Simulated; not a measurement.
# H₂ on a Ti(001) slab cut from the P6_3/mmc phase: a line through an energy map, part 2 of 2

Aim: follow the energy of H₂ on a Ti(001) slab cut from the P6_3/mmc phase (16 atoms of substrate and one adsorbate in a 2 × 2 cell) along one coordinate, height of the H2 axis above the plane of Ti13, with the other held at distance H17-H18 = 1.181 Å.

DFT PBE, scalar-relativistic, plane waves, PAW.

**10. Changed: mp_grid.shift [0.5, 0.5, 0.0], n_extra_bands 8, lower_state_search light**

input.yaml

```yaml
crystal:
  lattice:
    - [5.8769161223, 0.0, 0.0]
    - [-2.9384580611, 5.0895586578, 0.0]
    - [0.0, 0.0, 24.904613375]
  atoms:
    - { symbol: Ti, position: [0.3333333333, 0.1666666667, 0.1606128126] }
    - { symbol: Ti, position: [0.3333333333, 0.6666666667, 0.1606128126] }
    - { symbol: Ti, position: [0.8333333333, 0.1666666667, 0.1606128126] }
    - { symbol: Ti, position: [0.8333333333, 0.6666666667, 0.1606128126] }
    - { symbol: Ti, position: [0.1666666667, 0.3333333333, 0.2539817387] }
    - { symbol: Ti, position: [0.1666666667, 0.8333333333, 0.2539817387] }
    - { symbol: Ti, position: [0.6666666667, 0.3333333333, 0.2539817387] }
    - { symbol: Ti, position: [0.6666666667, 0.8333333333, 0.2539817387] }
    - { symbol: Ti, position: [0.3333333333, 0.1666666667, 0.3510181661] }
    - { symbol: Ti, position: [0.3333333333, 0.6666666667, 0.3510181661] }
    - { symbol: Ti, position: [0.8333333333, 0.1666666667, 0.3510181661] }
    - { symbol: Ti, position: [0.8333333333, 0.6666666667, 0.3510181661] }
    - { symbol: Ti, position: [0.1666666667, 0.3333333333, 0.437855156] }
    - { symbol: Ti, position: [0.1666666667, 0.8333333333, 0.437855156] }
    - { symbol: Ti, position: [0.6666666667, 0.3333333333, 0.437855156] }
    - { symbol: Ti, position: [0.6666666667, 0.8333333333, 0.437855156] }
    - { symbol: H, position: [-0.1004778676, 0.0, 0.5824066873] }
    - { symbol: H, position: [0.1004778676, 0.0, 0.5824066873] }
basis:
  ecutwfc: 420
kpoints:
  mp_grid: { grid: [6, 6, 1], shift: [0.5, 0.5, 0.0] }
hamiltonian:
  xc: pbe
scf:
  occupations: { method: gaussian, width: 0.1 }
  n_extra_bands: 8
  lower_state_search: light
output:
  forces: true
  eigenvalues: true
efield:
  axis: 3
  dipole_correction: true
  ramp_width: 0.04
```

The run is started by

```
> dft run input.yaml --threads 4 --pin off --max-ram 12288MiB --backend cpu --events-out ev --progress --plain --runs-dir out
```

What it wrote:

```text
Warning: crystal.symmetry: narrowed to the stabiliser of the k-point mesh — unitary ops 2 → 1; excluded 1 operation that carries a point of the 6×6×1 mesh (shift [0.5, 0.5, 0]) off the mesh (the run samples exactly the mesh kpoints.mp_grid names, as under crystal.symmetry.detect: false, and its converged state has the mesh's symmetry, not the crystal's; ε∞, the Born charges and the force constants of a linear response (`dielectric:` by the response, `phonons.method: dfpt`) are averaged over those of the crystal's operations that the state keeps within a tolerance, where `mesh_tensors`, `unaveraged_element` or `gamma_mean_max_change_ev_ang2` stands beside them; a row that `dielectric.field_direction` solves alone is averaged likewise, with nothing beside; a Γ-centred mesh of equal divisions is mapped onto itself by every operation and keeps the whole group, as does a half-shifted one under kpoints.further_shifts: images)
Warning: RAYON_NUM_THREADS=4 ignored (pool sized by the plan → 4); use --threads N
scf.n_extra_bands = 8 over 97 filled bands (N_el = 194.0): the run solves 105 bands
Engine: dft, aarch64-unknown-linux-gnu
Pseudopotentials: kind: paw
Pseudopotential: Ti, paw, valence charge 12, recommended cutoff 420 eV (normal), Ti.paw
Pseudopotential: H, paw, valence charge 1, recommended cutoff 420 eV (normal), H.paw
Functional definition: PBE
  parameter kappa = 0.804
  parameter beta = 0.06672455060314922
  exchange = pbe_x(kappa = kappa, mu = beta*pi^2/3)
  correlation = pbe_c(beta = beta)
Crystal: 18 atoms, lattice volume = 744.920 Å³
Basis set: ecut = 420 eV, 14519 PW (Γ), exchange–correlation on 80×80×360 points (8 copies of the dense FFT grid, shifted against one another)
Bands: 105, of which v1, the nominal top of the filled ones, is band 97 counted from 1 (96 counted from 0)
Symmetry: 1 space group operations
k-points: 18 of 36 (time reversal used)
Non-local potential: Ti, projectors of the file, l = 0: 3, l = 1: 2, l = 2: 3, l = 3: 1
Non-local potential: H, projectors of the file, l = 0: 2, l = 1: 1
PAW form: soft (Blöchl's): semilocal exchange-correlation on the pseudo side does not see the compensation charge
PAW one-centre angular grid: Ti, 590 points (default); XC on 64 Gauss nodes
PAW one-centre angular grid: H, 110 points (default); XC on 64 Gauss nodes
Initial density: superposition of atomic densities (neutral atoms: chi_scale 0, normalization atom), corrected by the library's trained network
Initial wavefunctions: pseudopotential atomic-orbital guess
Functional: x = pbe(κ = 0.804, μ = 0.2195149727645171), c = pbe(β = 0.06672455060314922)
SCF iter   1: F=—  HF=-40017.468050 eV  |F-HF|=—  |Δ(HF+E_count)|=         —  Δρ=7.13e-3  dr2=2.90e0  ethr=1.77e-3  p=-0.047 e·Å  D=-1.15e-2 V/Å  ΔV_dip=0.29 eV  dr2_dipole=4.34e-1  V_vac-E_F(+/−)=4.44/4.16 eV  ⟨swp⟩=8.8  Hψ=9059  notcnv=0
efield: sawtooth ramp at fractional position 0.8515 (placed from the atoms, in the widest stretch of the axis that holds none; the zero of the levels goes with the place), width 0.0400; the density the first Hamiltonian is built on has a dipole p = -0.047 e·Å; the dipole correction subtracts the counter field D = -1.15e-2 V/Å, which shifts the + side's vacuum level by +0.29 eV against the − side's; the planar-averaged density in the ramp window peaks in size at 1.5e-4 e/Å³
preconditioner: auto → LDOS  [metal: Δε(μ)=0.013 eV  Ē_g=1.910 eV  σ=0.100 eV  W_gap=0.07  n_scr=124 (ndim 8)  ℏωp=11.1 eV  f_vac=0.528  D(μ)=31.42/eV (n_scr^D=266)  β→1.0]
SCF iter   2: F=—  HF=-40017.420055 eV  |F-HF|=—  |Δ(HF+E_count)|=   4.80e-2  Δρ=2.52e-3  dr2=1.85e-1  ethr=1.49e-3  p=-0.002 e·Å  D=-3.74e-4 V/Å  ΔV_dip=0.01 eV  dr2_dipole=2.47e-3  V_vac-E_F(+/−)=4.42/4.41 eV  ⟨swp⟩=1.8  Hψ=2391  notcnv=0
SCF iter   3: F=—  HF=-40017.421973 eV  |F-HF|=—  |Δ(HF+E_count)|=   1.92e-3  Δρ=8.13e-4  dr2=2.73e-2  ethr=9.51e-5  p=0.012 e·Å  D=3.00e-3 V/Å  ΔV_dip=-0.07 eV  dr2_dipole=6.23e-3  V_vac-E_F(+/−)=4.35/4.43 eV  ⟨swp⟩=2.2  Hψ=2537  notcnv=0
SCF iter   4: F=—  HF=-40017.422407 eV  |F-HF|=—  |Δ(HF+E_count)|=   4.34e-4  Δρ=3.22e-4  dr2=2.67e-3  ethr=1.41e-5  p=0.022 e·Å  D=5.30e-3 V/Å  ΔV_dip=-0.13 eV  dr2_dipole=2.95e-4  V_vac-E_F(+/−)=4.33/4.46 eV  ⟨swp⟩=2.1  Hψ=2471  notcnv=0
SCF iter   5: F=—  HF=-40017.422573 eV  |F-HF|=—  |Δ(HF+E_count)|=   1.67e-4  Δρ=1.14e-4  dr2=1.68e-4  ethr=1.38e-6  p=0.025 e·Å  D=6.09e-3 V/Å  ΔV_dip=-0.15 eV  dr2_dipole=1.34e-5  V_vac-E_F(+/−)=4.32/4.47 eV  ⟨swp⟩=2.4  Hψ=2509  notcnv=0
SCF iter   6: F=—  HF=-40017.422616 eV  |F-HF|=—  |Δ(HF+E_count)|=   4.26e-5  Δρ=5.73e-5  dr2=8.77e-5  ethr=8.67e-8  p=0.026 e·Å  D=6.35e-3 V/Å  ΔV_dip=-0.16 eV  dr2_dipole=1.25e-5  V_vac-E_F(+/−)=4.32/4.47 eV  ⟨swp⟩=3.8  Hψ=3947  notcnv=0
SCF iter   7: F=—  HF=-40017.422610 eV  |F-HF|=—  |Δ(HF+E_count)|=   6.29e-6  Δρ=1.90e-5  dr2=2.89e-6  ethr=4.52e-8  p=0.027 e·Å  D=6.49e-3 V/Å  ΔV_dip=-0.16 eV  dr2_dipole=4.70e-9  V_vac-E_F(+/−)=4.32/4.48 eV  ⟨swp⟩=2.0  Hψ=2011  notcnv=0
SCF iter   8: F=—  HF=-40017.422613 eV  |F-HF|=—  |Δ(HF+E_count)|=   3.03e-6  Δρ=7.95e-6  dr2=6.54e-7  ethr=1.49e-9  p=0.027 e·Å  D=6.54e-3 V/Å  ΔV_dip=-0.16 eV  dr2_dipole=9.14e-8  V_vac-E_F(+/−)=4.32/4.48 eV  ⟨swp⟩=3.0  Hψ=3795  notcnv=0
SCF iter   9: F=-40017.422613 eV  HF=-40017.422613 eV  |F-HF|=3.56e-8  |Δ(HF+E_count)|=   2.92e-7  Δρ=2.67e-6  dr2=7.80e-8  ethr=5.15e-11  p=0.027 e·Å  D=6.55e-3 V/Å  ΔV_dip=-0.16 eV  dr2_dipole=5.96e-9  V_vac-E_F(+/−)=4.32/4.48 eV  ⟨swp⟩=9.1  Hψ=8889  notcnv=0
SCF 1 converged in 9 iterations: F = -40017.422613 eV  dr2 = 7.80e-8
SCF converged after 9 iterations
Free energy (F): -40017.422613 eV
Harris-Foulkes:  -40017.422613 eV  (|F-HF|=3.56e-8)
Internal energy: -40017.261816 eV  (E = F + TS)
E sigma→0 (E₀):  -40017.342214 eV
Entropy (-TS):   -0.160797 eV (-8.933 meV/atom)
Fermi energy:    2.446743 eV
Dipole field:    D = 0.006599 V/Å  (p = 0.027166 e·Å, saw-weighted, corrected)
Work function:   Φ+ = 4.3164 eV   Φ− = 4.4807 eV
Levels:          The Fermi level and band energies are counted from a zero that moves with the ramp; work functions are not
--- Per-component energies (eV) ---
  E_band       = -4617.965634
  E_kinetic    = 4367.198494
  E_local      = -199163.925870  (includes V_loc(G=0)·N_el)
  E_nonlocal   = 139.139247
  E_hartree    = 97366.355299
  E_xc         = -1564.554071
  E_vxc        = -1956.766541  (∫ρ·V_xc dr)
  E_paw        = -16764.094528  (= ΣΔE_a)
  E_vpaw       = -2738.442264  (= ΣTr[D̂ρ^β])
  E_aug_tail   = 0.000036  (compensation charges beyond the density's cutoff)
  E_efield     = 0.000090  (sawtooth field / dipole correction)
  E_vefield    = 2.159906  (∫n·V_field dr)
  E_ewald      = 75602.619488
  E_smearing   = -0.160797  (= −TS)
  E_closure    = -0.000000  (closes the sum)
  Σ components = -40017.422613   (vs F -40017.422613, Δ=0.00e0)
--- Forces (eV/Å), atoms counted from 1 ---
  atom   1  Ti     0.00575889    -0.00184654     0.61556376
  atom   2  Ti     0.00381372    -0.00170031     0.61279128
  atom   3  Ti     0.00329183    -0.00184064     0.61275764
  atom   4  Ti     0.00477354    -0.00430588     0.61539227
  atom   5  Ti    -0.00725104     0.00968919    -0.61775695
  atom   6  Ti     0.00061065     0.00131691    -0.61412278
  atom   7  Ti    -0.00667838     0.00222581    -0.60287331
  atom   8  Ti    -0.01422743     0.00196098    -0.61405182
  atom   9  Ti    -0.00684754    -0.00631763     0.01016347
  atom  10  Ti     0.00060977    -0.00382703    -0.00342385
  atom  11  Ti     0.01228562    -0.00336205     0.00773627
  atom  12  Ti     0.00534758     0.00808962     0.00665038
  atom  13  Ti     0.00201872    -0.01127633     0.01796724
  atom  14  Ti    -0.01036345     0.00406547     0.00143736
  atom  15  Ti    -0.00351205    -0.00177952    -0.03175576
  atom  16  Ti     0.01049150     0.00183661    -0.00152581
  atom  17  H      4.55634381     0.00313372    -0.00743163
  atom  18  H     -4.55646519     0.00393799    -0.00757176
  max |Σ_I F_I| component: 5.40e-5 eV/Å
--- Band table (eV; the first three rows and the last of 18) ---
  k-point 0: bands = ["-54.4902", "-54.4205", "-54.4205", "-54.4167", "-54.4100", "-54.3316", "-54.3301", "-54.3256", "-54.2878", "-54.2228", "-54.2226", "-54.2190", "-54.1829", "-54.1359", "-54.1343", "-54.1317", "-30.9525", "-30.9290", "-30.9218", "-30.9217", "-30.8900", "-30.8854", "-30.8831", "-30.8823", "-30.8686", "-30.8652", "-30.8646", "-30.8212", "-30.8210", "-30.8201", "-30.6571", "-30.6566", "-30.6563", "-30.5958", "-30.5742", "-30.5737", "-30.5600", "-30.5593", "-30.5575", "-30.5553", "-30.5324", "-30.5087", "-30.5072", "-30.4749", "-30.4605", "-30.4344", "-30.4336", "-30.4331", "-30.4096", "-30.4039", "-30.3881", "-30.3838", "-30.3831", "-30.3377", "-30.3368", "-30.3366", "-30.3074", "-30.2914", "-30.2824", "-30.2782", "-30.2752", "-30.2749", "-30.2088", "-30.1921", "-3.1768", "-2.3460", "-2.1451", "-1.0238", "-0.2477", "-0.1154", "-0.1148", "0.0668", "0.0943", "0.0948", "0.2199", "0.3070", "0.3075", "0.4234", "0.5777", "0.5968", "0.5973", "1.0649", "1.0696", "1.0711", "1.3963", "1.3972", "1.4085", "1.7092", "1.7099", "1.7451", "2.1621", "2.4437", "2.5293", "2.5345", "2.5383", "2.7598", "2.8000", "2.8273", "2.8295", "2.8365", "3.0248", "3.0472", "3.1310", "3.1361", "3.1387"]
  k-point 1: bands = ["-54.4784", "-54.4325", "-54.4226", "-54.4146", "-54.3967", "-54.3444", "-54.3330", "-54.3237", "-54.2768", "-54.2340", "-54.2246", "-54.2171", "-54.1745", "-54.1431", "-54.1361", "-54.1308", "-30.9267", "-30.8949", "-30.8835", "-30.8730", "-30.8700", "-30.8588", "-30.8566", "-30.8518", "-30.8431", "-30.8347", "-30.8265", "-30.8060", "-30.8042", "-30.7901", "-30.6626", "-30.6512", "-30.6337", "-30.6268", "-30.5959", "-30.5939", "-30.5902", "-30.5641", "-30.5533", "-30.5448", "-30.5419", "-30.5327", "-30.5241", "-30.4872", "-30.4801", "-30.4710", "-30.4596", "-30.4325", "-30.4262", "-30.4184", "-30.4093", "-30.4040", "-30.3719", "-30.3660", "-30.3313", "-30.3283", "-30.3222", "-30.3169", "-30.3007", "-30.2992", "-30.2793", "-30.2658", "-30.2610", "-30.2065", "-2.7196", "-2.2533", "-1.7813", "-0.6640", "-0.6182", "-0.1764", "-0.1056", "0.1348", "0.1957", "0.3223", "0.3686", "0.4874", "0.5172", "0.6561", "0.8078", "0.9121", "0.9146", "1.2085", "1.2366", "1.2380", "1.5376", "1.5437", "1.5716", "1.6786", "1.6924", "1.7603", "1.9497", "2.2357", "2.3842", "2.3998", "2.4206", "2.4682", "2.5066", "2.5276", "2.5547", "2.6840", "2.7594", "2.8124", "2.8467", "2.9022", "2.9148"]
  k-point 2: bands = ["-54.4604", "-54.4506", "-54.4236", "-54.4137", "-54.3763", "-54.3650", "-54.3342", "-54.3226", "-54.2602", "-54.2510", "-54.2256", "-54.2162", "-54.1620", "-54.1552", "-54.1368", "-54.1302", "-30.8890", "-30.8712", "-30.8585", "-30.8575", "-30.8562", "-30.8515", "-30.8370", "-30.8341", "-30.8116", "-30.8108", "-30.7879", "-30.7746", "-30.7407", "-30.7096", "-30.6900", "-30.6868", "-30.6722", "-30.6637", "-30.6324", "-30.6112", "-30.5971", "-30.5716", "-30.5620", "-30.5302", "-30.5240", "-30.5203", "-30.5141", "-30.5050", "-30.5049", "-30.5001", "-30.4616", "-30.4585", "-30.4565", "-30.4403", "-30.4321", "-30.4021", "-30.3793", "-30.3573", "-30.3477", "-30.3398", "-30.3269", "-30.3258", "-30.3246", "-30.3135", "-30.2949", "-30.2861", "-30.2397", "-30.2280", "-2.2409", "-1.9582", "-1.5218", "-1.1148", "-0.7521", "-0.0671", "-0.0355", "0.2109", "0.3197", "0.5815", "0.6472", "0.6922", "0.7394", "0.8143", "0.8224", "1.2214", "1.2915", "1.4029", "1.4226", "1.4709", "1.6010", "1.6133", "1.6194", "1.7565", "1.7798", "1.8184", "1.8579", "1.9026", "1.9818", "2.0122", "2.0909", "2.2149", "2.2625", "2.3172", "2.3391", "2.4070", "2.4684", "2.5621", "2.6323", "2.6616", "2.7612"]
  k-point 17: bands = ["-54.4699", "-54.4410", "-54.4232", "-54.4140", "-54.3870", "-54.3541", "-54.3338", "-54.3230", "-54.2690", "-54.2421", "-54.2253", "-54.2165", "-54.1686", "-54.1486", "-54.1368", "-54.1302", "-30.9085", "-30.8736", "-30.8657", "-30.8647", "-30.8619", "-30.8484", "-30.8442", "-30.8437", "-30.8240", "-30.8206", "-30.7974", "-30.7916", "-30.7882", "-30.7449", "-30.6881", "-30.6611", "-30.6459", "-30.6363", "-30.6017", "-30.6010", "-30.5969", "-30.5781", "-30.5731", "-30.5360", "-30.5334", "-30.5283", "-30.5196", "-30.5034", "-30.4899", "-30.4845", "-30.4727", "-30.4456", "-30.4293", "-30.4243", "-30.4163", "-30.4045", "-30.4027", "-30.3535", "-30.3470", "-30.3272", "-30.3192", "-30.3160", "-30.3131", "-30.3056", "-30.3048", "-30.2792", "-30.2511", "-30.2170", "-2.3812", "-2.2181", "-1.4708", "-1.0766", "-0.4268", "-0.3329", "-0.0834", "0.2695", "0.3451", "0.3946", "0.4649", "0.6274", "0.6502", "0.7561", "0.8668", "1.0942", "1.1112", "1.3183", "1.3468", "1.3677", "1.5772", "1.6296", "1.6355", "1.6982", "1.7449", "1.7595", "1.7865", "2.0627", "2.1762", "2.1921", "2.2996", "2.3184", "2.3259", "2.4236", "2.4543", "2.5035", "2.6034", "2.6461", "2.6604", "2.7856", "2.8311"]
```

Wall time 72 s (4 threads of Arm Neoverse N1, shared host); peak memory 2.4 GiB.

| run | ending | energy change | gap (eV) | force (eV/Å) | cycles | time |
| --- | --- | --- | --- | --- | --- | --- |
| step 9 | converged | 0 | 0.00 | 4.56 | 10 | 71 s |
| variant | converged | -0.6 meV/atom | 0.00 | 4.56 | 9 | 72 s |


**11. The line in numbers**

The summary covers parts 1 to 2.

```
height of the H2 axis above the plane of Ti13 (Å)  step  energy (eV)  slope (eV per Å)  work function of the top face (eV)  dipole moment (e·Å)
                                             0.77     3         1.61              −5.9                               4.262                0.038
                                             1.09     –         0.28              −2.4                               4.306                0.028
                                             1.41     4         0.00               0.3                               4.393                0.012
                                             1.73     5         0.34               1.5                               4.445                0.002
                                             2.05     6         0.85               1.5                               4.398                0.009
                                             2.60     7         1.42               0.5                               4.270                0.031
                                             3.00     8         1.54               0.2                               4.256                0.035
                                             3.60     9         1.58               0.0                               4.334                0.026
```

Energies count from the lowest point of the line. Rows without a step come from runs not printed here or follow by symmetry. Slopes come from the forces (and the stress, where the cell changes), not from differences of energies.

| run | outcome |
| --- | --- |
| step 10, run with mp_grid.shift [0.5, 0.5, 0.0], n_extra_bands 8, lower_state_search light (against step 9) | -0.6 meV/atom |

What this shows: Along the line the energy is lowest at 1.41 Å. The highest point computed, at 0.77 Å, lies 1.61 eV above the lowest. This is one cut through a surface in two coordinates; the map's lowest point lies off it. The runs have no spin polarisation; an open-shell atom or a torn bond's fragment regains its moment more than about 2.3 Å from its partners, so points where that holds lie too high, by up to some tenths of an eV; an intact closed-shell molecule is not affected.
